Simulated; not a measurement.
**Mg: stress in a strained cell**

Mg is deformed so: equal xx and yy strain of -2 %. What stress and forces result, by LAPW, PAW and all-electron datasets made for the crystal?

Computed with an electronic-structure code (DFT PBE, scalar-relativistic, unless a step's input says otherwise).

## 1. The system as given

The structure is hexagonal, space group P6_3/mmc (No. 194). The conventional cell has a = 3.209 Å, b = 3.209 Å, c = 5.210 Å, α = 90.00°, β = 90.00°, γ = 120.00°. Mg (site symmetry -6m2) has 12 Mg at 3.20 to 3.21 Å as nearest neighbours.

Coordinates:

```
Mg
1.0
     3.20927    0.00000    0.00000
    -1.60464    2.77931    0.00000
     0.00000    0.00000    5.21033
Mg
2
Direct
  0.33333 0.66667 0.25000
  0.66667 0.33333 0.75000
```

Atoms are numbered in the order of the input: Mg1, Mg2.

## 2. The deformed structure

Space group P6_3/mmc before, P6_3/mmc after.

## 3. All-electron LAPW

input.yaml reads:

```yaml
crystal:
  lattice:
    - [3.1450861018, 0.0, 0.0]
    - [-1.5725430509, 2.7237244613, 0.0]
    - [0.0, 0.0, 5.21033]
  atoms:
    - { symbol: Mg, position: [0.3333333333, 0.6666666667, 0.25] }
    - { symbol: Mg, position: [0.6666666667, 0.3333333333, 0.75] }
kpoints:
  mp_grid: { grid: [12, 12, 7] }
  band_path:
    path:
      - [0.0, 0.0, 0.0]
      - [0.5, 0.0, 0.0]
      - [0.3333333333, 0.3333333333, 0.0]
      - [0.0, 0.0, 0.0]
      - [0.0, 0.0, 0.5]
      - [0.5, 0.0, 0.5]
      - [0.3333333333, 0.3333333333, 0.5]
      - [0.0, 0.0, 0.5]
      - [0.5, 0.0, 0.5]
    npoints: 5
scf:
  occupations: { method: fermi_dirac, width: 0.08 }
hamiltonian:
  xc: pbe
  pseudopotentials: { kind: all_electron, lapw: { basis_error: 0.0005 } }
output:
  forces: true
  stress: true
  eigenvalues: true
```

The run is started by

```console
dft run input.yaml --threads 1 --pin off --max-ram 3072MiB --backend cpu --events-out ev --progress --plain --runs-dir out
```

Log (excerpt; [...] marks lines left out):

```text
LAPW: plane waves up to 5.662 Å⁻¹, error target 5.0e-4 eV per atom; small_component_spin mean_spin; Mg in spheres of 1.573 Å, 10 of its electrons in bands, Dirac shells []
[...]
Pseudopotentials: kind: all_electron
Pseudopotential: Mg, LAPW, valence charge 10, Koelling and Harmon's equation, gaussian nucleus
Functional definition: PBE
[...]
Crystal: 2 atoms, lattice volume = 44.633 Å³
Basis set: ecut = 122.15791250944315 eV, 135 PW (Γ), exchange–correlation at level 2
Bands: 14, of which v1, the nominal top of the filled ones, is band 10 counted from 1 (9 counted from 0)
Symmetry: 24 space group operations
Space group: P63/mmc (ITA 194), of the structure as read, at distance tolerance 3.5e-5 Å
k-points: 76 of 1008
[...]
SCF iter   1: F=—  HF=-10902.787798 eV  |F-HF|=—  |Δ(HF+E_count)|=         —  Δρ=7.79e-3  dr2=2.20e-2  ethr=1.09e-4  ⟨swp⟩=3.2  Hψ=8050  notcnv=0
[...]
the basis was enlarged: its passes take 2.7 MiB over the memory plan, 1 of 1 planned eigensolver slots
SCF iter   5: F=-10902.774121 eV  HF=-10902.774121 eV  |F-HF|=2.20e-8  |Δ(HF+E_count)|=   6.51e-6  Δρ=8.95e-6  dr2=3.36e-8  ethr=4.85e-8  ⟨swp⟩=2.3  Hψ=3031  notcnv=0
[...]
NSCF: frozen V_eff on 41 k-points
SCF converged after 5 iterations
Free energy (F): -10902.774121 eV
[...]
E sigma→0 (E₀):  -10902.764892 eV
Entropy (-TS):   -0.018459 eV (-9.229 meV/atom)
Fermi energy:    5.598728 eV
[...]
--- Forces (eV/Å), atoms counted from 1 ---
  atom   1  Mg     0.00000000     0.00000000     0.00000000
  atom   2  Mg     0.00000000    -0.00000000    -0.00000000
[...]
--- Stress (GPa, compression-positive) ---
        1.780103       0.000000       0.000000
        0.000000       1.780103       0.000000
        0.000000       0.000000      -0.382936
  P = ⅓ Tr σ = 1.0591 GPa (10.591 kbar)
--- Band table (eV; the first three rows and the last of 76) ---
  k-point 0: bands = ["-70.3414", "-70.3383", "-37.1153", "-37.0825", "-37.0825", "-37.0812", "-37.0776", "-37.0776", "-1.4324", "3.7937", "4.1921", "16.9397", "16.9397", "17.1636"]
[...]
```

Run time: 4.3 s. Hardware: 1 thread of Arm Neoverse V2, shared host; peak memory 0.25 GiB.

In short: pressure 1.06 GPa; no gap.

## 4. PAW with frozen cores

input.yaml reads:

```yaml
crystal:
  lattice:
    - [3.1450861018, 0.0, 0.0]
    - [-1.5725430509, 2.7237244613, 0.0]
    - [0.0, 0.0, 5.21033]
  atoms:
    - { symbol: Mg, position: [0.3333333333, 0.6666666667, 0.25] }
    - { symbol: Mg, position: [0.6666666667, 0.3333333333, 0.75] }
kpoints:
  mp_grid: { grid: [12, 12, 7] }
scf:
  occupations: { method: fermi_dirac, width: 0.08 }
hamiltonian:
  xc: pbe
  pseudopotentials: { kind: paw }
output:
  forces: true
  stress: true
  eigenvalues: true
  efg: { contact_densities: true }
```

The run is started by

```console
dft run input.yaml --threads 1 --pin off --max-ram 3072MiB --backend cpu --events-out ev --progress --plain --runs-dir out
```

Log (excerpt; [...] marks lines left out):

```text
[...]
Pseudopotentials: kind: paw
Pseudopotential: Mg, paw, valence charge 10, recommended cutoff 420 eV (normal)
[... 1 set-up line as earlier in the session ...]
[...]
Crystal: 2 atoms, lattice volume = 44.633 Å³
Basis set: ecut = 420 eV, 881 PW (Γ), exchange–correlation on 48×48×72 points (8 copies of the dense FFT grid, shifted against one another)
Bands: 14, of which v1, the nominal top of the filled ones, is band 10 counted from 1 (9 counted from 0)
[... 2 set-up lines as earlier in the session ...]
k-points: 76 of 1008
[...]
SCF iter   1: F=—  HF=-3847.604590 eV  |F-HF|=—  |Δ(HF+E_count)|=         —  Δρ=8.35e-4  dr2=3.52e-4  ethr=1.77e-3  ⟨swp⟩=5.0  Hψ=5415  notcnv=0
[...]
--- Forces (eV/Å), atoms counted from 1 ---
  atom   1  Mg     0.00000000     0.00000000     0.00000000
  atom   2  Mg     0.00000000    -0.00000000    -0.00000000
[...]
--- Stress (GPa, compression-positive) ---
        1.804821       0.000000       0.000000
        0.000000       1.804821       0.000000
        0.000000       0.000000      -0.360700
  P = ⅓ Tr σ = 1.0830 GPa (10.830 kbar)
--- PAW observables at the nuclei: V_zz in 10²¹ V/m², potentials from the cell's mean, atoms counted from 1 ---
  atom   1  Mg V_zz =    +0.208225   η = 0.0000   by run symmetry: allowed
            electrostatic potential = -1098.916598 V   contact ρ = 7800.748547 e/Å³
  atom   2  Mg V_zz =    +0.208225   η = 0.0000   by run symmetry: allowed
            electrostatic potential = -1098.916598 V   contact ρ = 7800.748547 e/Å³
--- Band table (eV; the first three rows and the last of 76) ---
  k-point 0: bands = ["-70.0721", "-70.0690", "-36.8436", "-36.8107", "-36.8107", "-36.8095", "-36.8059", "-36.8059", "-1.1675", "4.0591", "4.4582", "17.1970", "17.1970", "17.4260"]
[...]
```

It took 2.1 s on 1 thread of Arm Neoverse V2, shared host; peak memory 0.31 GiB.

This run gives: pressure 1.08 GPa; no gap; Vzz Mg1 0.21 (η = 0.00) (10²¹ V/m²).

## 5. All-electron PAW on datasets made for the crystal

input.yaml: that of step 4 with these lines changed.

```diff
@@ -14,3 +14,3 @@
   xc: pbe
-  pseudopotentials: { kind: paw }
+  pseudopotentials: { kind: all_electron, datasets: crystal }
 output:
```

The run is started by

```console
dft run input.yaml --threads 1 --pin off --max-ram 3072MiB --backend cpu --events-out ev --progress --plain --runs-dir out
```

Log (excerpt; [...] marks lines left out):

```text
[...]
band count auto-derived: 7 (N_el = 4.0; filled up to band 2; 6 by the electrons, moments and atoms)
[...]
[... 1 set-up line as earlier in the session ...]
Pseudopotential: Mg, paw, valence charge 2, recommended cutoff 100 eV (normal), Koelling and Harmon's equation, gaussian nucleus
[... 1 set-up line as earlier in the session ...]
[...]
Crystal: 2 atoms, lattice volume = 44.633 Å³
Basis set: ecut = 100 eV, 99 PW (Γ), exchange–correlation on 24×24×36 points (8 copies of the dense FFT grid, shifted against one another)
Bands: 7, of which v1, the nominal top of the filled ones, is band 2 counted from 1 (1 counted from 0)
[... 2 set-up lines as earlier in the session ...]
k-points: 76 of 1008
[...]
SCF iter   1: F=—  HF=-10902.794985 eV  |F-HF|=—  |Δ(HF+E_count)|=         —  Δρ=1.41e-2  dr2=1.07e-1  ethr=2.61e-3  ⟨swp⟩=3.5  Hψ=3550  notcnv=0
[...]
  The terms above E_closure are by the made datasets' own strengths, without shells solved beside the bands.
--- Forces (eV/Å), atoms counted from 1 ---
  atom   1  Mg     0.00000000     0.00000000     0.00000000
  atom   2  Mg    -0.00000000    -0.00000000    -0.00000000
[...]
--- Stress (GPa, compression-positive) ---
        1.777750      -0.000000       0.000000
       -0.000000       1.777750       0.000000
        0.000000       0.000000      -0.385028
  P = ⅓ Tr σ = 1.0568 GPa (10.568 kbar)
--- PAW observables at the nuclei: V_zz in 10²¹ V/m², potentials from the cell's mean, atoms counted from 1 ---
  atom   1  Mg V_zz =    +0.216324   η = 0.0000   by run symmetry: allowed
            electrostatic potential = -1098.881012 V   contact ρ = 7805.123092 e/Å³
  atom   2  Mg V_zz =    +0.216324   η = 0.0000   by run symmetry: allowed
            electrostatic potential = -1098.881012 V   contact ρ = 7805.123092 e/Å³
--- Band table (eV; the first three rows and the last of 76) ---
  k-point 0: bands = ["-1.4324", "3.7937", "4.1921", "16.9397", "16.9397"]
[...]
```

Wall time 1.9 s (1 thread of Arm Neoverse V2, shared host); peak memory 0.25 GiB.

This run gives: pressure 1.06 GPa; no gap; Vzz Mg1 0.22 (η = 0.00) (10²¹ V/m²).

## 6. Stress and forces compared

Stress (GPa, compression positive):

```
          method    xx    yy     zz    yz    xz    xy
            LAPW  1.78  1.78  -0.38  0.00  0.00  0.00
             PAW  1.80  1.80  -0.36  0.00  0.00  0.00
crystal datasets  1.78  1.78  -0.39  0.00  0.00  0.00
```

| method | pressure (GPa) | Vzz Mg1 (10²¹ V/m²) | SCF cycles, all passes |
| --- | --- | --- | --- |
| LAPW | 1.06 | – | 5 |
| PAW | 1.08 | 0.21 | 6 |
| crystal datasets | 1.06 | 0.22 | 5 |

## 7. Results

| quantity | value |
| --- | --- |
| pressure | LAPW 1.06, PAW 1.08, crystal datasets 1.06 GPa |
| largest shear or deviatoric stress (LAPW) | 1.44 GPa |

What this shows: The largest part of the stress beyond the pressure is 1.44 GPa in size, in the zz component; the atoms are carried along and not relaxed. No run of the undeformed cell stands beside it, so the pressure holds what the given cell had before the change. PAW: stress within 0.02 GPa of LAPW. Crystal datasets: stress within 0.01 GPa of LAPW.
